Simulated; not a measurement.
## BaTiO3, space group Pm-3m: a phonon calculation by linear response

Computed with the Python package of the program (0.2.0).

`dfpt_batio3.py`:
```python
'''Zone-centre and zone-boundary phonons of BaTiO3 by linear response.'''

from pathlib import Path

import dft
import numpy as np
from pymatgen.core import Lattice, Structure
from pymatgen.io.ase import AseAtomsAdaptor


def main() -> None:
    pmg_structure = Structure(
        Lattice([(4.006, 0.0, 0.0), (0.0, 4.006, 0.0), (0.0, 0.0, 4.006)]),
        ['Ba', 'Ti', 'O', 'O', 'O'],
        [
            (0.5, 0.5, 0.5),
            (0.0, 0.0, 0.0),
            (0.5, 0.0, 0.0),
            (0.0, 0.5, 0.0),
            (0.0, 0.0, 0.5),
        ],
    )
    structure = dft.Crystal.from_ase(AseAtomsAdaptor.get_atoms(pmg_structure))

    calculation = structure.calculation()
    calculation = calculation.functional('pbe')
    calculation = calculation.occupations(dft.OccupationsMethod.FIXED)
    calculation = calculation.kpoints(4, 4, 4)
    calculation = calculation.phonons('dfpt', dielectric=True, lo_to_directions=[(1, 1, 1)])
    outcome = calculation.run(runs_dir='runs')
    ph = outcome.phonons

    print('Gamma modes (1/cm):', ' '.join(f'{w:.1f}' for w in ph.gamma_omega_inv_cm))
    print('in meV:', ' '.join(f'{w * 0.1239842:.2f}' for w in ph.gamma_omega_inv_cm))
    field = outcome.phonons_dielectric
    print('eps_inf diagonal:', np.round(np.diag(field.eps_inf), 3))
    for site, z in zip(outcome.lattice.sites, field.zstar_e):
        print(f'Born charge {site.symbol:2s}', np.round(np.diag(z), 3) + 0.0)
    rows = (Path(outcome.output_folder) / 'results' / 'optical_modes.tsv').read_text().splitlines()
    for line in rows:
        if not line.startswith('#'):
            print('  '.join(f'{float(v):.3f}' for v in line.split()[:8]))


if __name__ == '__main__':
    main()
```

```console
$ python dfpt_batio3.py
DeckWarning: basis.ecutwfc = 420 eV, auto-derived from the records' recommended cutoffs: set by Ba (normal level)
DeckWarning: phonons.dielectric: true without phonons.rigid_motions: the static dielectric tensor ε⁰ will be withheld (ε∞, Z* and the rows of modes are given); for a crystal or a slab, whose only rigid motions are the translations, set phonons.rigid_motions: translations
RunWarning: field response: ε∞ stands inside a basis, on 8×8×8 points; the force constants stand on the 4×4×4 k-mesh, whose period is 11.06 times the interband length at k = (0.0000, 0.0000, 0.0000), direct gap 1.896 eV, under 14: take them and everything formed from them as unconverged, and compare with a denser kpoints.mp_grid
Gamma modes (1/cm): -260.9 -260.9 -260.9 0.0 0.0 0.0 167.9 167.9 167.9 269.0 269.0 269.0 457.0 457.0 457.0
in meV: -32.35 -32.35 -32.35 0.00 0.00 0.00 20.82 20.82 20.82 33.36 33.36 33.36 56.66 56.66 56.66
eps_inf diagonal: [6.686 6.686 6.686]
Born charge Ba [2.763 2.763 2.763]
Born charge Ti [7.376 7.376 7.376]
Born charge O  [-5.853 -2.143 -2.143]
Born charge O  [-2.143 -5.853 -2.143]
Born charge O  [-2.143 -2.143 -5.853]
0.000  0.000  0.000  -260.932  3.000  257.933  3.727  0.000
0.000  0.000  0.000  167.911  3.000  7.194  0.104  -0.000
0.000  0.000  0.000  269.042  3.000  0.000  0.000  -0.000
0.000  0.000  0.000  456.963  3.000  5.313  0.077  -0.000
0.577  0.577  0.577  -260.932  2.000  171.955  2.484  -1.242
0.577  0.577  0.577  157.596  1.000  0.182  0.003  0.003
0.577  0.577  0.577  167.911  2.000  4.796  0.069  -0.035
0.577  0.577  0.577  269.042  3.000  0.000  0.000  -0.000
0.577  0.577  0.577  442.731  1.000  3.351  0.048  0.048
0.577  0.577  0.577  456.963  2.000  3.542  0.051  -0.026
0.577  0.577  0.577  628.793  1.000  86.613  1.251  1.251
```
(Warnings from the package without file and line.)

Absolute energies stand on the zero of these potentials, so only differences at equal settings mean something. A total without «per atom» is that of the whole cell that was run. Spin is left out of this run. The cell isn't relaxed first, so the values belong to this volume. A negative frequency stands for an imaginary mode. This is a high-temperature or high-pressure form, not the ambient phase. The mesh doesn't settle the field response to the digits printed. The structure is a deposited one; some such entries were measured under pressure or heat, so a shift against it needn't be the functional's error alone. The structure is taken as given; imaginary modes can come from an unrelaxed or unstable start. It ran for 70 s on 1 thread of Arm Neoverse V1 (shared host), peak memory 0.68 GiB.
